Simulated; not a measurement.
# ZnCd3S4: a relaxation, part 2 of 2

Aim: relax the cell and atoms of ZnCd3S4.

DFT PBEsol, scalar-relativistic, plane waves, PAW. Earlier steps stand in the parts before.

### 3 Full relaxation

The input, input.yaml:

```yaml
crystal:
  lattice:
    - [5.75954623, 0.0, 0.0]
    - [0.0, 5.75954623, 0.0]
    - [0.0, 0.0, 5.75954623]
  atoms:
    - { symbol: Zn, position: [0.0, 0.0, 0.0] }
    - { symbol: Cd, position: [0.0, 0.5, 0.5] }
    - { symbol: Cd, position: [0.5, 0.5, 0.0] }
    - { symbol: Cd, position: [0.5, 0.0, 0.5] }
    - { symbol: S, position: [0.76360863, 0.76360863, 0.23639137] }
    - { symbol: S, position: [0.76360863, 0.23639137, 0.76360863] }
    - { symbol: S, position: [0.23639137, 0.76360863, 0.76360863] }
    - { symbol: S, position: [0.23639137, 0.23639137, 0.23639137] }
basis:
  ecutwfc: 420
kpoints:
  mp_grid: { grid: [6, 6, 6] }
hamiltonian:
  xc: pbesol
scf:
  occupations: { method: gaussian, width: 0.02 }
output:
  forces: true
  stress: true
  eigenvalues: true
relax:
  adjacent_minimum: "off"
  f_tol: 0.005
  max_steps: 80
  cell: { stress_tol: 0.05 }
```

Started as:

```console
$ dft run input.yaml --threads 4 --pin off --max-ram 9216MiB --backend cpu --events-out ev --progress --plain --runs-dir out
```

Standard output:

```text
Warning: RAYON_NUM_THREADS=4 ignored (pool sized by the plan → 4); use --threads N
Engine: dft, x86_64-unknown-linux-gnu
[... 5 set-up lines as earlier in the session ...]
  exchange = pbesol_x
  correlation = pbesol_c
Crystal: 8 atoms, lattice volume = 191.058 Å³
Basis set: ecut = 420 eV, 3743 PW (Γ), exchange–correlation on 80×80×80 points (8 copies of the dense FFT grid, shifted against one another)
Bands: 58, of which v1, the nominal top of the filled ones, is band 48 counted from 1 (47 counted from 0)
[... 2 set-up lines as earlier in the session ...]
k-points: 20 of 216 (time reversal used)
Non-local potential: Zn, projectors of the file, l = 0: 2, l = 1: 2, l = 2: 3, l = 3: 1
Non-local potential: Cd, projectors of the file, l = 0: 3, l = 1: 2, l = 2: 2, l = 3: 1
Non-local potential: S, projectors of the file, l = 0: 2, l = 1: 2, l = 2: 2
PAW form: soft (Blöchl's): semilocal exchange-correlation on the pseudo side does not see the compensation charge
PAW frozen core: Zn, regenerated for the run's functional, and the local potential with it (the file was generated under x = pbe(κ = 0.804, μ = 0.2195149727645171), c = pbe(β = 0.06672455060314922))
PAW frozen core: Cd, regenerated for the run's functional, and the local potential with it (the file was generated under x = pbe(κ = 0.804, μ = 0.2195149727645171), c = pbe(β = 0.06672455060314922))
PAW frozen core: S, regenerated for the run's functional, and the local potential with it (the file was generated under x = pbe(κ = 0.804, μ = 0.2195149727645171), c = pbe(β = 0.06672455060314922))
PAW one-centre angular grid: Zn, 590 points (default); XC on 64 Gauss nodes
PAW one-centre angular grid: Cd, 590 points (default); XC on 64 Gauss nodes
PAW one-centre angular grid: S, 110 points (default); XC on 64 Gauss nodes
Initial density: superposition of atomic densities (neutral atoms: chi_scale 0, normalization atom), corrected by the library's trained network
Initial wavefunctions: pseudopotential atomic-orbital guess
Functional: x = pbesol(κ = 0.804, μ = 0.12345679012345678), c = pbesol(β = 0.046)
SCF iter   1: F=—  HF=-31378.021959 eV  |F-HF|=—  |Δ(HF+E_count)|=         —  Δρ=5.32e-3  dr2=7.33e-2  ethr=1.77e-3  ⟨swp⟩=7.0  Hψ=4300  notcnv=0  defer=3
preconditioner: auto → Resta (q_TF=auto, 2.433 Å⁻¹)  ε∞=5.3  [insulator: Δε(μ)=1.067 eV  Ē_g=11.013 eV  σ=0.020 eV  W_gap=1.00  n_scr=32 (ndim 8)  ℏωp=22.8 eV  f_vac=0.110  D(μ)=0.00/eV (n_scr^D=0)  ε∞_Penn≈5.3]
SCF iter   2: F=—  HF=-31378.004070 eV  |F-HF|=—  |Δ(HF+E_count)|=   1.79e-2  Δρ=2.04e-3  dr2=1.30e-2  ethr=7.63e-5  ⟨swp⟩=2.5  Hψ=1964  notcnv=0  defer=80
SCF iter   3: F=—  HF=-31378.001221 eV  |F-HF|=—  |Δ(HF+E_count)|=   2.85e-3  Δρ=8.30e-4  dr2=1.08e-3  ethr=1.36e-5  ⟨swp⟩=2.0  Hψ=1907  notcnv=0  defer=80
SCF iter   4: F=—  HF=-31378.001042 eV  |F-HF|=—  |Δ(HF+E_count)|=   1.79e-4  Δρ=3.86e-4  dr2=2.94e-4  ethr=1.13e-6  ⟨swp⟩=2.0  Hψ=1454  notcnv=0  defer=80
SCF iter   5: F=—  HF=-31378.001138 eV  |F-HF|=—  |Δ(HF+E_count)|=   9.53e-5  Δρ=1.46e-4  dr2=6.09e-5  ethr=3.06e-7  ⟨swp⟩=2.0  Hψ=1334  notcnv=0  defer=80
SCF iter   6: F=—  HF=-31378.000986 eV  |F-HF|=—  |Δ(HF+E_count)|=   1.52e-4  Δρ=4.48e-5  dr2=4.40e-6  ethr=6.35e-8  ⟨swp⟩=2.8  Hψ=1944  notcnv=0  defer=80
SCF iter   7: F=—  HF=-31378.000994 eV  |F-HF|=—  |Δ(HF+E_count)|=   7.97e-6  Δρ=1.08e-5  dr2=2.23e-7  ethr=4.59e-9  ⟨swp⟩=2.0  Hψ=1800  notcnv=0  defer=80
SCF iter   8: F=-31378.000995 eV  HF=-31378.000995 eV  |F-HF|=1.59e-8  |Δ(HF+E_count)|=   5.13e-7  Δρ=2.45e-6  dr2=8.77e-9  ethr=1.04e-10  ⟨swp⟩=9.2  Hψ=4962  notcnv=0
SCF 1 converged in 8 iterations: F = -31378.000995 eV  dr2 = 8.77e-9
relax step   1: F+E_penalty+E_count = -31378.00099462 eV  Δ(F+E_penalty+E_count) = +0.000e0 eV  max|allowed force component| = 3.308e-2 eV/Å  Δτ_max = 0.0000 Å  P = -1.766 GPa  Ω = 191.058 Å³  (8 SCF iters, dr2 threshold 1.00e-7 eV, accepted)
Crystal: 8 atoms, lattice volume = 185.613 Å³
Basis set: ecut = 420 eV, 3695 PW (Γ), exchange–correlation on 80×80×80 points (8 copies of the dense FFT grid, shifted against one another)
Initial density: handed on by an earlier stage of this run
Initial wavefunctions: those handed on with the density
iter 1 solved again at ethr=1.99e-6 eV; its pass at ethr=3.10e-3 eV (dr2=1.91e-3 eV) is discarded
SCF iter   1: F=—  HF=-31378.032738 eV  |F-HF|=—  |Δ(HF+E_count)|=         —  Δρ=9.88e-4  dr2=1.97e-3  ethr=1.99e-6  ⟨swp⟩=2.5  Hψ=5019  notcnv=0
preconditioner: auto → Resta (q_TF=auto, 2.444 Å⁻¹)  ε∞=5.3  [insulator: Δε(μ)=1.212 eV  Ē_g=11.169 eV  σ=0.020 eV  W_gap=1.00  n_scr=32 (ndim 8)  ℏωp=23.1 eV  f_vac=0.087  D(μ)=0.00/eV (n_scr^D=0)  ε∞_Penn≈5.3]
SCF iter   2: F=—  HF=-31378.032352 eV  |F-HF|=—  |Δ(HF+E_count)|=   3.85e-4  Δρ=4.95e-4  dr2=5.57e-4  ethr=1.99e-6  ⟨swp⟩=2.1  Hψ=1349  notcnv=0
SCF iter   3: F=—  HF=-31378.032101 eV  |F-HF|=—  |Δ(HF+E_count)|=   2.52e-4  Δρ=2.09e-4  dr2=7.35e-5  ethr=5.80e-7  ⟨swp⟩=2.0  Hψ=1500  notcnv=0
SCF iter   4: F=—  HF=-31378.032110 eV  |F-HF|=—  |Δ(HF+E_count)|=   9.64e-6  Δρ=1.30e-4  dr2=2.78e-5  ethr=7.65e-8  ⟨swp⟩=2.0  Hψ=1542  notcnv=0
SCF iter   5: F=—  HF=-31378.032108 eV  |F-HF|=—  |Δ(HF+E_count)|=   2.07e-6  Δρ=3.56e-5  dr2=3.02e-6  ethr=2.89e-8  ⟨swp⟩=2.0  Hψ=1482  notcnv=0
SCF iter   6: F=-31378.032112 eV  HF=-31378.032112 eV  |F-HF|=1.41e-7  |Δ(HF+E_count)|=   3.66e-6  Δρ=1.18e-5  dr2=1.94e-7  ethr=8.33e-10  ⟨swp⟩=5.9  Hψ=4803  notcnv=0
SCF 2 converged in 6 iterations: F = -31378.032112 eV  dr2 = 1.94e-7
relax step   2: F+E_penalty+E_count = -31378.03211198 eV  Δ(F+E_penalty+E_count) = -3.112e-2 eV  max|allowed force component| = 4.324e-2 eV/Å  Δτ_max = 0.0117 Å  P = +0.026 GPa  Ω = 185.613 Å³  energy of the carried Pulay correction = +1.026e-3 eV  (6 SCF iters, dr2 threshold 8.00e-7 eV, accepted)
Crystal: 8 atoms, lattice volume = 185.705 Å³
iter 1 solved again at ethr=7.83e-8 eV; its pass at ethr=3.10e-3 eV (dr2=7.52e-5 eV) is discarded
SCF iter   1: F=—  HF=-31378.033348 eV  |F-HF|=—  |Δ(HF+E_count)|=         —  Δρ=2.91e-4  dr2=8.73e-5  ethr=7.83e-8  ⟨swp⟩=3.0  Hψ=4973  notcnv=0
preconditioner: auto → Resta (q_TF=auto, 2.444 Å⁻¹)  ε∞=5.3  [insulator: Δε(μ)=1.205 eV  Ē_g=11.167 eV  σ=0.020 eV  W_gap=1.00  n_scr=32 (ndim 8)  ℏωp=23.1 eV  f_vac=0.093  D(μ)=0.00/eV (n_scr^D=0)  ε∞_Penn≈5.3]
SCF iter   2: F=—  HF=-31378.033163 eV  |F-HF|=—  |Δ(HF+E_count)|=   1.85e-4  Δρ=1.35e-4  dr2=2.38e-5  ethr=7.83e-8  ⟨swp⟩=2.0  Hψ=1260  notcnv=0
SCF iter   3: F=—  HF=-31378.033162 eV  |F-HF|=—  |Δ(HF+E_count)|=   8.79e-7  Δρ=8.61e-5  dr2=7.46e-6  ethr=2.48e-8  ⟨swp⟩=2.0  Hψ=1510  notcnv=0
SCF iter   4: F=—  HF=-31378.033158 eV  |F-HF|=—  |Δ(HF+E_count)|=   3.90e-6  Δρ=1.23e-5  dr2=2.43e-7  ethr=7.77e-9  ⟨swp⟩=2.0  Hψ=1548  notcnv=0
SCF iter   5: F=-31378.033158 eV  HF=-31378.033158 eV  |F-HF|=1.13e-8  |Δ(HF+E_count)|=   7.19e-8  Δρ=4.37e-6  dr2=3.85e-8  ethr=1.22e-10  ⟨swp⟩=4.9  Hψ=3865  notcnv=0
SCF 3 converged in 5 iterations: F = -31378.033158 eV  dr2 = 3.85e-8
relax step   3: F+E_penalty+E_count = -31378.03315831 eV  Δ(F+E_penalty+E_count) = -1.046e-3 eV  max|allowed force component| = 6.097e-3 eV/Å  Δτ_max = 0.0063 Å  P = -0.020 GPa  Ω = 185.705 Å³  energy of the carried Pulay correction = +1.008e-3 eV  (5 SCF iters, dr2 threshold 1.17e-7 eV, accepted)
Crystal: 8 atoms, lattice volume = 185.637 Å³
iter 1 solved again at ethr=4.03e-9 eV; its pass at ethr=3.10e-3 eV (dr2=3.87e-6 eV) is discarded
SCF iter   1: F=—  HF=-31378.033370 eV  |F-HF|=—  |Δ(HF+E_count)|=         —  Δρ=5.38e-5  dr2=3.23e-6  ethr=4.03e-9  ⟨swp⟩=2.5  Hψ=4570  notcnv=0
preconditioner: auto → Resta (q_TF=auto, 2.444 Å⁻¹)  ε∞=5.3  [insulator: Δε(μ)=1.206 eV  Ē_g=11.169 eV  σ=0.020 eV  W_gap=1.00  n_scr=32 (ndim 8)  ℏωp=23.1 eV  f_vac=0.092  D(μ)=0.00/eV (n_scr^D=0)  ε∞_Penn≈5.3]
SCF iter   2: F=—  HF=-31378.033197 eV  |F-HF|=—  |Δ(HF+E_count)|=   1.73e-4  Δρ=2.35e-5  dr2=8.52e-7  ethr=3.37e-9  ⟨swp⟩=2.0  Hψ=1260  notcnv=0
SCF iter   3: F=—  HF=-31378.033197 eV  |F-HF|=—  |Δ(HF+E_count)|=   4.72e-8  Δρ=1.70e-5  dr2=3.05e-7  ethr=8.87e-10  ⟨swp⟩=2.0  Hψ=1505  notcnv=0
SCF iter   4: F=—  HF=-31378.033197 eV  |F-HF|=—  |Δ(HF+E_count)|=   1.30e-7  Δρ=2.62e-6  dr2=1.60e-8  ethr=3.17e-10  ⟨swp⟩=2.0  Hψ=1522  notcnv=0
SCF iter   5: F=-31378.033197 eV  HF=-31378.033197 eV  |F-HF|=5.06e-10  |Δ(HF+E_count)|=   6.25e-9  Δρ=8.30e-7  dr2=1.81e-9  ethr=2.42e-12  ⟨swp⟩=3.0  Hψ=4357  notcnv=0
SCF 4 converged in 5 iterations: F = -31378.033197 eV  dr2 = 1.81e-9
relax step   4: F+E_penalty+E_count = -31378.03319695 eV  Δ(F+E_penalty+E_count) = -3.864e-5 eV  max|allowed force component| = 9.742e-5 eV/Å  Δτ_max = 0.0011 Å  P = +0.002 GPa  Ω = 185.637 Å³  energy of the carried Pulay correction = +1.021e-3 eV  (5 SCF iters, dr2 threshold 2.32e-9 eV, accepted)
Initial wavefunctions: pseudopotential atomic-orbital guess (no wavefunctions were taken with the density)
iter 1 solved again at ethr=1.25e-7 eV; its pass at ethr=3.10e-3 eV (dr2=1.20e-4 eV) is discarded
SCF iter   1: F=—  HF=-31378.032301 eV  |F-HF|=—  |Δ(HF+E_count)|=         —  Δρ=4.85e-5  dr2=8.01e-7  ethr=1.25e-7  ⟨swp⟩=3.2  Hψ=7558  notcnv=0
SCF iter   2: F=—  HF=-31378.032127 eV  |F-HF|=—  |Δ(HF+E_count)|=   1.74e-4  Δρ=3.53e-5  dr2=9.27e-7  ethr=8.35e-10  ⟨swp⟩=2.0  Hψ=2107  notcnv=0
SCF iter   3: F=—  HF=-31378.032127 eV  |F-HF|=—  |Δ(HF+E_count)|=   4.54e-8  Δρ=1.01e-5  dr2=4.75e-8  ethr=8.35e-10  ⟨swp⟩=2.0  Hψ=1453  notcnv=0
SCF iter   4: F=—  HF=-31378.032127 eV  |F-HF|=—  |Δ(HF+E_count)|=   4.04e-8  Δρ=2.62e-6  dr2=7.48e-9  ethr=4.95e-11  ⟨swp⟩=2.0  Hψ=1798  notcnv=0
SCF iter   5: F=—  HF=-31378.032127 eV  |F-HF|=—  |Δ(HF+E_count)|=   1.14e-9  Δρ=6.97e-7  dr2=2.89e-10  ethr=7.79e-12  ⟨swp⟩=2.0  Hψ=1781  notcnv=0
SCF iter   6: F=-31378.032127 eV  HF=-31378.032127 eV  |F-HF|=1.46e-11  |Δ(HF+E_count)|=   1.23e-9  Δρ=1.98e-7  dr2=4.07e-11  ethr=1.00e-12  ⟨swp⟩=5.0  Hψ=3997  notcnv=0
SCF 5 converged in 6 iterations: F = -31378.032127 eV  dr2 = 4.07e-11
relax step   5: F+E_penalty+E_count = -31378.03212691 eV  Δ(F+E_penalty+E_count) = +1.070e-3 eV  max|allowed force component| = 1.680e-4 eV/Å  Δτ_max = 0.0000 Å  P = +0.003 GPa  Ω = 185.637 Å³  stress off target by 2.79e-3 GPa  SCF on the basis re-selected at this cell (its energy is not comparable with the rows above)  (6 SCF iters)
basis re-selected at this cell: Δ(F+E_penalty+E_count) = +1.070e-3 eV, ΔP = +0.001 GPa vs the last step (what re-selecting the basis moved, of the pressure what is left beyond the Pulay correction that the steps carried, after the strain that the cell walked since its last selection, with what the two solves' SCF thresholds leave and, on support functions, any second-order correction that the steps lacked; it is no measure of the basis error at this ecutwfc). This SCF's stress stands 2.79e-3 GPa from its target on what of the cell is left free (relax.cell.stress_tol is 5.00e-2 GPa) and its largest allowed force component is 1.68e-4 eV/Å (relax.f_tol is 5.00e-3 eV/Å): within both
SCF converged after 6 iterations
Free energy (F): -31378.032127 eV
Harris-Foulkes:  -31378.032127 eV  (|F-HF|=1.46e-11)
Internal energy: -31378.032127 eV  (E = F + TS)
E sigma→0 (E₀):  -31378.032127 eV
Fermi energy:    7.352476 eV
--- Per-component energies (eV) ---
  E_band       = -1511.270793
  E_kinetic    = 2072.551782
  E_local      = -14064.367739  (includes V_loc(G=0)·N_el)
  E_nonlocal   = 840.435763
  E_hartree    = 6370.111899
  E_xc         = -1045.833229
  E_vxc        = -1064.220985  (∫ρ·V_xc dr)
  E_paw        = -16169.997225  (= ΣΔE_a)
  E_vpaw       = -2035.893354  (= ΣTr[D̂ρ^β])
  E_aug_tail   = -0.000278  (compensation charges beyond the density's cutoff)
  E_ewald      = -9383.004130
  E_core_change = 2.071031  (= ΣΔE_core)
  E_smearing   = -0.000000  (= −TS)
  E_closure    = -0.000000  (closes the sum)
  Σ components = -31378.032127   (vs F -31378.032127, Δ=0.00e0)
--- Forces (eV/Å), atoms counted from 1 ---
  atom   1  Zn    -0.00000000     0.00000000    -0.00000000
  atom   2  Cd    -0.00000000    -0.00000000    -0.00000000
  atom   3  Cd     0.00000000     0.00000000    -0.00000000
  atom   4  Cd    -0.00000000     0.00000000    -0.00000000
  atom   5  S     -0.00016803    -0.00016803     0.00016803
  atom   6  S     -0.00016803     0.00016803    -0.00016803
  atom   7  S      0.00016803    -0.00016803    -0.00016803
  atom   8  S      0.00016803     0.00016803     0.00016803
  max |Σ_I F_I| component: 3.58e-17 eV/Å
--- Stress (GPa, compression-positive) ---
        0.002786      -0.000000       0.000000
       -0.000000       0.002786      -0.000000
        0.000000      -0.000000       0.002786
  P = ⅓ Tr σ = 0.0028 GPa (0.028 kbar)
--- Band table (eV; the first three rows and the last of 20) ---
  k-point 0: bands = ["-94.4802", "-94.4802", "-94.4802", "-55.6008", "-55.6008", "-55.6008", "-55.5738", "-55.5738", "-55.5738", "-55.5737", "-55.5737", "-55.5737", "-5.8730", "-5.0984", "-5.0984", "-5.0984", "-0.9382", "-0.9382", "-0.9382", "-0.8229", "-0.7357", "-0.7357", "-0.6250", "-0.6250", "-0.6250", "-0.4964", "-0.4964", "-0.4106", "-0.3366", "-0.3366", "-0.3366", "0.8480", "0.8480", "0.8675", "0.8675", "0.8675", "2.0826", "2.7781", "2.7781", "4.6647", "4.6647", "4.6647", "4.8240", "4.8240", "4.8240", "6.7492", "6.7492", "6.7492", "7.9554", "10.1353", "10.1353", "10.1353", "10.8027", "10.8027", "11.2547", "13.1874", "13.1874", "13.1874"]
  k-point 1: bands = ["-94.4802", "-94.4802", "-94.4802", "-55.6008", "-55.6008", "-55.6008", "-55.5738", "-55.5738", "-55.5738", "-55.5737", "-55.5737", "-55.5737", "-5.8260", "-5.1485", "-5.0989", "-5.0989", "-0.9459", "-0.9261", "-0.9261", "-0.7883", "-0.7467", "-0.7250", "-0.6591", "-0.6591", "-0.6150", "-0.5177", "-0.4963", "-0.4223", "-0.3806", "-0.3139", "-0.3139", "0.7776", "0.8523", "0.8717", "0.8836", "0.8836", "2.1843", "2.8000", "2.9629", "4.5799", "4.5799", "4.5917", "4.6998", "4.8992", "4.8992", "6.1415", "6.5997", "6.5997", "8.6238", "10.2268", "10.4753", "10.4753", "10.9066", "11.0934", "11.4837", "12.8340", "13.4167", "13.4167"]
  k-point 2: bands = ["-94.4802", "-94.4802", "-94.4802", "-55.6008", "-55.6008", "-55.6008", "-55.5738", "-55.5738", "-55.5738", "-55.5737", "-55.5737", "-55.5737", "-5.6995", "-5.2816", "-5.1000", "-5.1000", "-0.9393", "-0.8916", "-0.8916", "-0.8044", "-0.7289", "-0.7289", "-0.7144", "-0.7075", "-0.5804", "-0.5530", "-0.4993", "-0.4607", "-0.4530", "-0.2784", "-0.2784", "0.6979", "0.8611", "0.8675", "0.9197", "0.9197", "2.2797", "2.8517", "3.5262", "4.3605", "4.3605", "4.4513", "4.4575", "5.2051", "5.2051", "5.2429", "6.2088", "6.2088", "9.6359", "10.4628", "11.0715", "11.3509", "11.3509", "11.7656", "12.0202", "12.1809", "14.0268", "14.0268"]
  k-point 19: bands = ["-94.4802", "-94.4802", "-94.4802", "-55.6013", "-55.6006", "-55.6006", "-55.5740", "-55.5740", "-55.5740", "-55.5735", "-55.5735", "-55.5735", "-5.4027", "-5.2466", "-5.2466", "-5.2466", "-0.8778", "-0.8778", "-0.8778", "-0.8652", "-0.8652", "-0.6695", "-0.6695", "-0.6695", "-0.4661", "-0.4661", "-0.4661", "-0.3718", "-0.3718", "-0.3718", "-0.1252", "0.8661", "0.8661", "0.8661", "0.9077", "0.9077", "1.8247", "2.1005", "2.1005", "2.1005", "5.7917", "5.7917", "5.7917", "6.0011", "6.0011", "6.0011", "6.1561", "6.1561", "9.5447", "9.7364", "9.7364", "9.7364", "13.4142", "13.4142", "13.4142", "13.4578", "13.4578", "13.9433"]
--- Relaxed structure (4 steps of the walk, 4 accepted, 1 SCFs on fresh bases) ---
  F+E_penalty+E_count = -31378.03212691 eV   max|allowed force component| = 1.680e-4 eV/Å   (the final SCF, on the basis selected at the relaxed cell)
  cell:  # Å, volume = 185.6373 Å³
    - [5.704555074930554, 9.62964972193618e-35, 1.4765462906968809e-33]
    - [9.62964972193618e-35, 5.704555074930554, 2.3893568372554145e-33]
    - [1.2197556314452495e-33, 2.3893568372554145e-33, 5.704555074930554]
  atoms:
    - { symbol: Zn, position: [-1.7883215495280952e-19, -1.8824437363453553e-20, -7.059164011295102e-21] }
    - { symbol: Cd, position: [-1.788321549528096e-19, 0.49999999999999994, 0.49999999999999994] }
    - { symbol: Cd, position: [0.49999999999999994, 0.49999999999999994, -7.059164011295135e-21] }
    - { symbol: Cd, position: [0.49999999999999994, -1.882443736345363e-20, 0.49999999999999994] }
    - { symbol: S, position: [0.7631704555904135, 0.7631704555904135, 0.23682954440958628] }
    - { symbol: S, position: [0.7631704555904135, 0.23682954440958628, 0.7631704555904135] }
    - { symbol: S, position: [0.23682954440958628, 0.7631704555904135, 0.7631704555904135] }
    - { symbol: S, position: [0.23682954440958628, 0.23682954440958628, 0.23682954440958628] }
```

Run time: 14 s. Hardware: 4 threads of INTEL XEON PLATINUM 8581C at 2.30GHz (Emerald Rapids), shared host; peak memory 0.7 GiB.

Relaxation path:

```
step  E - E(step 1) (eV/cell)  largest force component (eV/Å)  pressure (GPa)  volume (Å³)
   1                   0.0000                          0.0331           -1.77       191.06
   2                  -0.0311                          0.0432            0.03       185.61
   3                  -0.0322                          0.0061           -0.02       185.70
   4                  -0.0322                          0.0001            0.00       185.64
   5                  -0.0311                          0.0002            0.00       185.64
```

Step 1 is the start. Step 5 repeats the geometry before it on a plane-wave basis chosen anew for that cell, so its energy need not be comparable with the rows above.

|  | before | after | change |
| --- | --- | --- | --- |
| a (Å) | 5.760 | 5.705 | -1.0 % |
| b (Å) | 5.760 | 5.705 | -1.0 % |
| c (Å) | 5.760 | 5.705 | -1.0 % |
| volume (Å³/atom) | 23.88 | 23.20 | -2.8 % |
| shortest distance (Å) | 2.358 | 2.340 | -0.8 % |
| space group (0.01 Å) | P-43m | P-43m | same |

Forces and stress were held to the start's 24 operations: a distortion of lower symmetry was not tested.

### 4 Variant: symmetry.detect false

The input, input.yaml:

```yaml
crystal:
  lattice:
    - [5.7045550749, 0.0, 0.0]
    - [0.0, 5.7045550749, 0.0]
    - [0.0, 0.0, 5.7045550749]
  atoms:
    - { symbol: Zn, position: [0.0, 0.0, 0.0] }
    - { symbol: Cd, position: [0.0, 0.5, 0.5] }
    - { symbol: Cd, position: [0.5, 0.5, 0.0] }
    - { symbol: Cd, position: [0.5, 0.0, 0.5] }
    - { symbol: S, position: [0.7631704556, 0.7631704556, 0.2368295444] }
    - { symbol: S, position: [0.7631704556, 0.2368295444, 0.7631704556] }
    - { symbol: S, position: [0.2368295444, 0.7631704556, 0.7631704556] }
    - { symbol: S, position: [0.2368295444, 0.2368295444, 0.2368295444] }
  symmetry: { detect: false }
basis:
  ecutwfc: 420
kpoints:
  mp_grid: { grid: [6, 6, 6] }
hamiltonian:
  xc: pbesol
scf:
  occupations: { method: gaussian, width: 0.02 }
output:
  forces: true
  eigenvalues: true
  stress: true
```

Started as:

```console
$ dft run input.yaml --threads 4 --pin off --max-ram 9216MiB --backend cpu --events-out ev --progress --plain --runs-dir out
```

Standard output, shortened:

```text
Warning: RAYON_NUM_THREADS=4 ignored (pool sized by the plan → 4); use --threads N
[...]
[... 5 set-up lines as earlier in the session ...]
[...]
Crystal: 8 atoms, lattice volume = 185.637 Å³
Basis set: ecut = 420 eV, 3695 PW (Γ), exchange–correlation on 80×80×80 points (8 copies of the dense FFT grid, shifted against one another)
Bands: 58, of which v1, the nominal top of the filled ones, is band 48 counted from 1 (47 counted from 0)
Symmetry: 1 space group operations
k-points: 112 of 216 (time reversal used)
[...]
SCF iter   8: F=-31378.032127 eV  HF=-31378.032127 eV  |F-HF|=1.46e-8  |Δ(HF+E_count)|=   5.24e-7  Δρ=2.27e-6  dr2=7.62e-9  ethr=1.04e-10  ⟨swp⟩=7.4  Hψ=24628  notcnv=0
[...]
SCF converged after 8 iterations
Free energy (F): -31378.032127 eV
[...]
E sigma→0 (E₀):  -31378.032127 eV
Fermi energy:    7.352491 eV
[...]
--- Forces (eV/Å), atoms counted from 1 ---
  atom   1  Zn    -0.00000007    -0.00000002    -0.00000002
  atom   2  Cd    -0.00000006     0.00000004    -0.00000007
  atom   3  Cd     0.00000004    -0.00000000    -0.00000007
  atom   4  Cd    -0.00000000    -0.00000008    -0.00000008
  atom   5  S     -0.00016901    -0.00016903     0.00016885
  atom   6  S     -0.00016899     0.00016899    -0.00016883
  atom   7  S      0.00016900    -0.00016899    -0.00016883
  atom   8  S      0.00016902     0.00016899     0.00016883
[...]
--- Stress (GPa, compression-positive) ---
        0.002739       0.000000       0.000000
        0.000000       0.002739       0.000000
        0.000000       0.000000       0.002739
  P = ⅓ Tr σ = 0.0027 GPa (0.027 kbar)
--- Band table (eV; the first three rows and the last of 112) ---
[...]
```

Run time: 15 s. Hardware: 4 threads of INTEL XEON PLATINUM 8581C at 2.30GHz (Emerald Rapids), shared host; peak memory 1.1 GiB.

| run | ending | energy change | pressure (GPa) | gap (eV) | force (eV/Å) | cycles | time |
| --- | --- | --- | --- | --- | --- | --- | --- |
| step 3 | converged | 0 | 0.0 | 1.21 | 0.00 | - | 14 s |
| variant | converged | 0.0 meV/atom | 0.0 | 1.21 | 0.00 | 8 | 15 s |

The changed use of symmetry doesn't alter the result here (within 0.5 meV/atom).

### 5 What came out

This closing draws on all 2 parts. Changes of volume or cell count from the first structure of part 1.

| quantity | value |
| --- | --- |
| relaxed cell | a = 5.705 Å, b = 5.705 Å, c = 5.705 Å, α = 90.00°, β = 90.00°, γ = 90.00° |
| space group (0.01 Å) | P-43m (No. 215) |
| volume | 23.20 Å³/atom |
| formation energy (elements from runs with the same settings, not shown) | -0.67 eV/atom |
| gap on the mesh | 1.21 eV |
| step 4, run with symmetry.detect false (against step 3) | 0.0 meV/atom |

In words: Relaxation lowered the volume by 2.8 %.

The gaps are Kohn-Sham values of a semilocal functional, not quasiparticle or optical gaps. Such gaps usually fall short of the measured ones.
